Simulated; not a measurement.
# Sn2S3 (Ottemannite): from the listed structure to its properties

The task, for Sn2S3 (Ottemannite): find the equilibrium cell and compute bands, density of states and charges.

Computed with an electronic-structure code (DFT PBE+D3(BJ), scalar-relativistic, plane waves, PAW, unless a step's input says otherwise).

## 1. Starting point

It takes space group Pnma (No. 62, orthorhombic). Conventional cell: a = 8.878 Å, b = 3.751 Å, c = 14.020 Å, α = 90.00°, β = 90.00°, γ = 90.00°. Sn (site symmetry m) is surrounded by 6 S at 2.50 to 2.60 Å. Around Sn (site symmetry m) lie 3 S at 2.65 to 2.77 Å. S (site symmetry m) is surrounded by 3 Sn at 2.57 to 2.60 Å. Around S (site symmetry m) lie 3 Sn at 2.56 to 2.77 Å. Around S (site symmetry m) lie 3 Sn at 2.50 to 2.65 Å.

Coordinates:

```cif
data_structure
_symmetry_space_group_name_H-M 'Pnma'
_symmetry_Int_Tables_number 62
_cell_length_a 8.8780
_cell_length_b 3.7510
_cell_length_c 14.0200
_cell_angle_alpha 90.000
_cell_angle_beta 90.000
_cell_angle_gamma 90.000
_cell_volume 466.89
loop_
_atom_site_label
_atom_site_type_symbol
_atom_site_symmetry_multiplicity
_atom_site_Wyckoff_symbol
_atom_site_fract_x
_atom_site_fract_y
_atom_site_fract_z
_atom_site_occupancy
Sn1 Sn 4 c 0.16494 0.25000 0.05195 1
Sn2 Sn 4 c 0.48509 0.75000 0.16936 1
S1 S 4 c 0.98047 0.75000 0.10640 1
S2 S 4 c 0.33879 0.75000 0.99524 1
S3 S 4 c 0.28631 0.25000 0.21246 1
```

Source of the structure: the Crystallography Open Database.

(A quick probe on a coarse mesh, which set the mesh and smearing, is not shown.)

## 3. Full relaxation

input.yaml reads:

```yaml
crystal:
  lattice:
    - [8.878, 0.0, 0.0]
    - [0.0, 3.751, 0.0]
    - [0.0, 0.0, 14.02]
  atoms:
    - { symbol: Sn, position: [0.16494, 0.25, 0.05195] }
    - { symbol: Sn, position: [0.33506, 0.75, 0.55195] }
    - { symbol: Sn, position: [0.66494, 0.25, 0.44805] }
    - { symbol: Sn, position: [0.83506, 0.75, 0.94805] }
    - { symbol: Sn, position: [0.48509, 0.75, 0.16936] }
    - { symbol: Sn, position: [0.01491, 0.25, 0.66936] }
    - { symbol: Sn, position: [0.98509, 0.75, 0.33064] }
    - { symbol: Sn, position: [0.51491, 0.25, 0.83064] }
    - { symbol: S, position: [0.98047, 0.75, 0.1064] }
    - { symbol: S, position: [0.51953, 0.25, 0.6064] }
    - { symbol: S, position: [0.48047, 0.75, 0.3936] }
    - { symbol: S, position: [0.01953, 0.25, 0.8936] }
    - { symbol: S, position: [0.33879, 0.75, 0.99524] }
    - { symbol: S, position: [0.16121, 0.25, 0.49524] }
    - { symbol: S, position: [0.83879, 0.75, 0.50476] }
    - { symbol: S, position: [0.66121, 0.25, 0.00476] }
    - { symbol: S, position: [0.28631, 0.25, 0.21246] }
    - { symbol: S, position: [0.21369, 0.75, 0.71246] }
    - { symbol: S, position: [0.78631, 0.25, 0.28754] }
    - { symbol: S, position: [0.71369, 0.75, 0.78754] }
basis:
  ecutwfc: 420
kpoints:
  mp_grid: { grid: [4, 8, 2] }
hamiltonian:
  xc: pbe
  dispersion: d3bj
scf:
  occupations: { method: gaussian, width: 0.02 }
output:
  forces: true
  stress: true
  eigenvalues: true
relax:
  adjacent_minimum: "off"
  f_tol: 0.005
  max_steps: 80
  cell: { stress_tol: 0.05 }
```

Launch:

```console
> dft run input.yaml --threads 8 --pin off --max-ram 22528MiB --backend cpu --events-out ev --progress --plain --runs-dir out
```

The session goes on with these runs: second relaxation, mesh chosen anew; static run: bands, density of states and charges.

Q: Predict the outcome of this session. Wanted: relaxed cell; volume; gap.

**Answer**, as computed:

```
            quantity                                                                       value
        relaxed cell  a = 8.787 Å, b = 3.785 Å, c = 13.815 Å, α = 90.00°, β = 90.00°, γ = 90.00°
space group (0.01 Å)                                                               Pnma (No. 62)
              volume                                                               22.98 Å³/atom
                 gap                                               0.45 eV, indirect on the path
```

The relaxed volume is 1.6 % smaller than at the start. The shape changed too: the edges of the input's cell moved by -1.0, +0.9, -1.5 %. It has a gap of 0.45 eV, with the valence top between Γ and X and the conduction bottom at T on the path. Of the projected weight, the top eV of the valence band is S 3p (65 %) and Sn 5s (22 %), and the lowest eV of the conduction band S 3p (54 %) and Sn 5s (33 %). Near these geometries the D3 coefficients change with coordination, as the log warns; steps in energy, slope or pressure can stem from that.

These are semilocal Kohn-Sham gaps, which aren't the measured quantity. Such gaps usually fall short of the measured ones.

Wall-clock times with 20 atoms in the input: PBE+D3(BJ) single point (2 runs), 7 s to 2.1 min each; PBE+D3(BJ) cell relaxation (2 runs), 58 s to 1.9 min each. They ran on 8 threads of Intel Xeon Platinum 8259CL (Skylake/Cascade Lake). Each time covers all that its run computed. The hosts were shared, so the times are rough. The program was a development build.
